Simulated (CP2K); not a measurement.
# AsF3 (arsenic trifluoride): BLYP-D3(BJ)/DZVP-MOLOPT-SR-GTH (core potential)

What is the energy change on altering one bond length of AsF3 (arsenic trifluoride) at BLYP-D3(BJ)/DZVP-MOLOPT-SR-GTH (core potential)? 

Program for the calculation: CP2K 2026.2.

4 further runs of the same task are left out: 2 that didn't finish, 2 set aside as unsound or not needed.

**What was measured.**

From NIST CCCBDB, for the gas: dipole moment 2.59 D.

The results are compared with them further down.

## (1) The structure to begin with

AsF3: 4 atoms, total charge 0, spin state singlet. As SMILES, `F[As](F)F`. The shape is that of a PBE0-D4/def2-TZVP optimisation.

Bond lengths: F1–As2 1.715 Å, As2–F3 1.715 Å, As2–F4 1.715 Å. Angles: F1–As2–F3 95.9°, F1–As2–F4 95.9°, F3–As2–F4 95.9°.

## (2) A single-point energy at BLYP-D3(BJ)/DZVP-MOLOPT-SR-GTH (core potential)

molecule.inp

```
&FORCE_EVAL
  METHOD QS
  &DFT
    BASIS_SET_FILE_NAME BASIS_MOLOPT
    POTENTIAL_FILE_NAME GTH_POTENTIALS
    CHARGE 0
    MULTIPLICITY 1
    &QS
      METHOD GPW
      EPS_DEFAULT 1.0E-10
    &END
    &MGRID
      CUTOFF 400
      REL_CUTOFF 50
      NGRIDS 4
    &END
    ! no periodic images
    &POISSON
      PERIODIC NONE
      POISSON_SOLVER MULTIPOLE
    &END
    &SCF
      SCF_GUESS ATOMIC
      EPS_SCF 1.0E-06
      MAX_SCF 150
      ADDED_MOS 10
      &DIAGONALIZATION
        ALGORITHM STANDARD
      &END
      &MIXING
        METHOD PULAY_MIXING
        ALPHA 0.4
        NBUFFER 8
      &END
    &END
    &XC
      &XC_FUNCTIONAL BLYP
      &END
      &VDW_POTENTIAL
        POTENTIAL_TYPE PAIR_POTENTIAL
        &PAIR_POTENTIAL
          TYPE DFTD3(BJ)
          PARAMETER_FILE_NAME dftd3.dat
          REFERENCE_FUNCTIONAL BLYP
          R_CUTOFF 15
        &END
      &END
    &END
    &PRINT
      &MOMENTS
        PERIODIC F
        REFERENCE COM
        MAX_MOMENT 1
      &END
      &MO ON
        ENERGIES T
        OCCUPATION_NUMBERS T
        NDIGITS 6
        &EACH
          QS_SCF 0
        &END
        ADD_LAST NUMERIC
      &END
      &HIRSHFELD OFF
      &END
    &END
  &END
  &SUBSYS
    ! box in angstrom
    &CELL
      ABC [angstrom] 8.7 8.8 9.5
      PERIODIC NONE
    &END
    &COORD
      F     -0.445870     0.395590     1.362650
      As    -0.461950    -0.457240    -0.125630
      F      1.203970    -0.865930    -0.112740
      F     -0.296160     0.927580    -1.124280
    &END
    &TOPOLOGY
      &CENTER_COORDINATES
      &END
    &END
    &KIND F
      BASIS_SET DZVP-MOLOPT-SR-GTH-q7
      POTENTIAL GTH-BLYP-q7
    &END
    &KIND As
      BASIS_SET DZVP-MOLOPT-SR-GTH-q5
      POTENTIAL GTH-BLYP-q5
    &END
  &END
&END

&GLOBAL
  PROJECT_NAME molecule
  RUN_TYPE ENERGY
  PRINT_LEVEL MEDIUM
&END
```

The run is started by

```sh
OMP_NUM_THREADS=1 cp2k.psmp -i molecule.inp -o molecule.out
```

Output:

```text
CP2K| version string:                                       CP2K version 2026.2
[...]
 GLOBAL| Method name                                                        CP2K
[...]
 GLOBAL| Run type                                                         ENERGY
[...]
 DFT| Spin restricted Kohn-Sham (RKS) calculation                            RKS
 DFT| Multiplicity                                                             1
[...]
 DFT| Charge                                                                   0
[...]
 FUNCTIONAL| BECKE88:
 FUNCTIONAL| LYP:
[...]
 QS| Method:                                                                 GPW
[...]
 QS| Density cutoff [a.u.]:                                                200.0
[...]
 QS| Relative density cutoff [a.u.]:                                        25.0
[...]
                             - Atoms:                                          4
[...]
                             - Spherical basis functions:                     52
[...]
 Number of electrons:                                                         26
[...]
     1 NoMix/Diag. 0.40E+00    1.0     0.72095699       -79.0319684783 -7.90E+01
[...]
    79 Pulay/Diag. 0.40E+00    1.3     0.00000089       -79.0585008576 -3.19E-06
  *** SCF run converged in    79 steps ***
[...]
  Overlap energy of the core charge distribution:               0.00000026392215
  Self energy of the core charge distribution:               -207.48250419637853
  Core Hamiltonian energy:                                     57.66208474394821
  Hartree energy:                                              86.33138861306882
  Exchange-correlation energy:                                -15.56541432329413
  Dispersion energy:                                           -0.00405595891398
  Total energy:                                               -79.05850085764746
[...]
                     Mulliken Population Analysis
 #  Atom  Element  Kind  Atomic population                           Net charge
       1     F        1          7.219922                             -0.219922
       2     As       2          4.339551                              0.660449
       3     F        1          7.220834                             -0.220834
       4     F        1          7.219693                             -0.219693
 # Total charge                             26.000000                 -0.000000
[...]
  Dipole moment [Debye]
    X= -0.1777880E+01 Y= -0.1750927E+01 Z= -0.4851916E+00  Total=      2.5420486
 ENERGY| Total FORCE_EVAL ( QS ) energy [hartree]            -79.058500857647459
[...]
```

Run time: 1.7 min. Hardware: 1 thread of Arm Neoverse N1, shared host; peak memory 1 GiB.

## (3) The distorted shape at the same level

mol.inp

```
&GLOBAL
 PROJECT mol
 RUN_TYPE ENERGY
 PRINT_LEVEL MEDIUM
&END GLOBAL
&FORCE_EVAL
 METHOD Quickstep
 &DFT
  BASIS_SET_FILE_NAME BASIS_MOLOPT
  POTENTIAL_FILE_NAME GTH_POTENTIALS
  CHARGE 0
  MULTIPLICITY 1
  # Quickstep
  &QS
   METHOD GPW
   EPS_DEFAULT 1.0E-10
  &END QS
  &MGRID
   CUTOFF 400
   REL_CUTOFF 50
   NGRIDS 4
  &END MGRID
  &POISSON
   PERIODIC NONE
   POISSON_SOLVER MULTIPOLE
  &END POISSON
  # self-consistent field
  &SCF
   SCF_GUESS ATOMIC
   EPS_SCF 1.0E-06
   MAX_SCF 100
   ADDED_MOS 5
   &DIAGONALIZATION
    ALGORITHM STANDARD
   &END DIAGONALIZATION
   &MIXING
    METHOD BROYDEN_MIXING
    ALPHA 0.4
    NBUFFER 4
   &END MIXING
  &END SCF
  # exchange and correlation
  &XC
   &XC_FUNCTIONAL BLYP
   &END XC_FUNCTIONAL
   &VDW_POTENTIAL
    POTENTIAL_TYPE PAIR_POTENTIAL
    &PAIR_POTENTIAL
     TYPE DFTD3(BJ)
     PARAMETER_FILE_NAME dftd3.dat
     REFERENCE_FUNCTIONAL BLYP
     R_CUTOFF 15
    &END PAIR_POTENTIAL
   &END VDW_POTENTIAL
  &END XC
  &PRINT
   &MOMENTS
    PERIODIC F
    REFERENCE COM
    MAX_MOMENT 1
   &END MOMENTS
   &MO ON
    ENERGIES T
    OCCUPATION_NUMBERS T
    NDIGITS 6
    &EACH
     QS_SCF 0
    &END EACH
    ADD_LAST NUMERIC
   &END MO
   &HIRSHFELD OFF
   &END HIRSHFELD
  &END PRINT
 &END DFT
 # atoms, cell and kinds
 &SUBSYS
  # box in angstrom
  &CELL
   ABC [angstrom] 8.7 8.8 9.7
   PERIODIC NONE
  &END CELL
  &COORD
   SCALED T
   F    0.40638299   0.55598773   0.63969979
   As   0.40425747   0.44453807   0.46325381
   F    0.59574253   0.39809602   0.46458268
   F    0.42331379   0.60190398   0.36030021
  &END COORD
  &KIND F
   BASIS_SET DZVP-MOLOPT-SR-GTH-q7
   POTENTIAL GTH-BLYP-q7
  &END KIND
  &KIND As
   BASIS_SET DZVP-MOLOPT-SR-GTH-q5
   POTENTIAL GTH-BLYP-q5
  &END KIND
 &END SUBSYS
&END FORCE_EVAL
```

The run is started by

```sh
OMP_NUM_THREADS=1 cp2k.psmp -i mol.inp > mol.out 2>&1
```

Output:

```text
CP2K| version string:                                       CP2K version 2026.2
[...]
 GLOBAL| Method name                                                        CP2K
[...]
 GLOBAL| Run type                                                         ENERGY
[...]
 DFT| Spin restricted Kohn-Sham (RKS) calculation                            RKS
 DFT| Multiplicity                                                             1
[...]
 DFT| Charge                                                                   0
[...]
 FUNCTIONAL| BECKE88:
 FUNCTIONAL| LYP:
[...]
 QS| Method:                                                                 GPW
[...]
 QS| Density cutoff [a.u.]:                                                200.0
[...]
 QS| Relative density cutoff [a.u.]:                                        25.0
[...]
                             - Atoms:                                          4
[...]
                             - Spherical basis functions:                     52
[...]
 Number of electrons:                                                         26
[...]
     1 NoMix/Diag. 0.40E+00    1.1     0.76922912       -78.9446525065 -7.89E+01
[...]
    41 Broy./Diag. 0.40E+00    1.4     0.00000065       -79.0473198860 -2.73E-06
  *** SCF run converged in    41 steps ***
[...]
  Overlap energy of the core charge distribution:               0.00000017628246
  Self energy of the core charge distribution:               -207.48250419637853
  Core Hamiltonian energy:                                     57.34617903413182
  Hartree energy:                                              86.57679983072724
  Exchange-correlation energy:                                -15.48380507749858
  Dispersion energy:                                           -0.00398965330827
  Total energy:                                               -79.04731988604382
[...]
                     Mulliken Population Analysis
 #  Atom  Element  Kind  Atomic population                           Net charge
       1     F        1          7.353047                             -0.353047
       2     As       2          4.261354                              0.738646
       3     F        1          7.193012                             -0.193012
       4     F        1          7.192587                             -0.192587
 # Total charge                             26.000000                  0.000000
[...]
  Dipole moment [Debye]
    X= -0.1682014E+01 Y= -0.2370048E+01 Z= -0.1727360E+01  Total=      3.3808387
 ENERGY| Total FORCE_EVAL ( QS ) energy [hartree]            -79.047319886043823
[...]
```

Run time: 57 s. Hardware: 1 thread of Arm Neoverse N1, shared host; peak memory 0.91 GiB.

## (4) What came out

At BLYP-D3(BJ)/DZVP-MOLOPT-SR-GTH (core potential):

| quantity | value |
| --- | --- |
| first shape: total energy | -79.05850 Eh |
| first shape: dipole moment | 2.54 D |
| first shape: HOMO energy | -8.35 eV |
| first shape: LUMO energy | -1.66 eV |
| first shape: HOMO–LUMO gap | 6.69 eV |
| first shape: dispersion energy | -10.65 kJ/mol |
| distorted shape: total energy | -79.04732 Eh |
| distorted shape: dipole moment | 3.38 D |
| distorted shape: HOMO energy | -8.45 eV |
| distorted shape: LUMO energy | -2.86 eV |
| distorted shape: HOMO–LUMO gap | 5.59 eV |
| distorted shape: dispersion energy | -10.47 kJ/mol |
| energy change with the F1–As2 bond stretched from 1.715 to 1.973 Å | 0.304 eV |

With the F1–As2 bond stretched from 1.715 to 1.973 Å the energy rises by 0.30 eV (29.4 kJ/mol). The first shape isn't relaxed at this level, so the change isn't measured from a minimum. Experiment gives 2.59 D for the dipole moment (NIST CCCBDB), so the computed value is 0.05 D (1.9 %) too low.
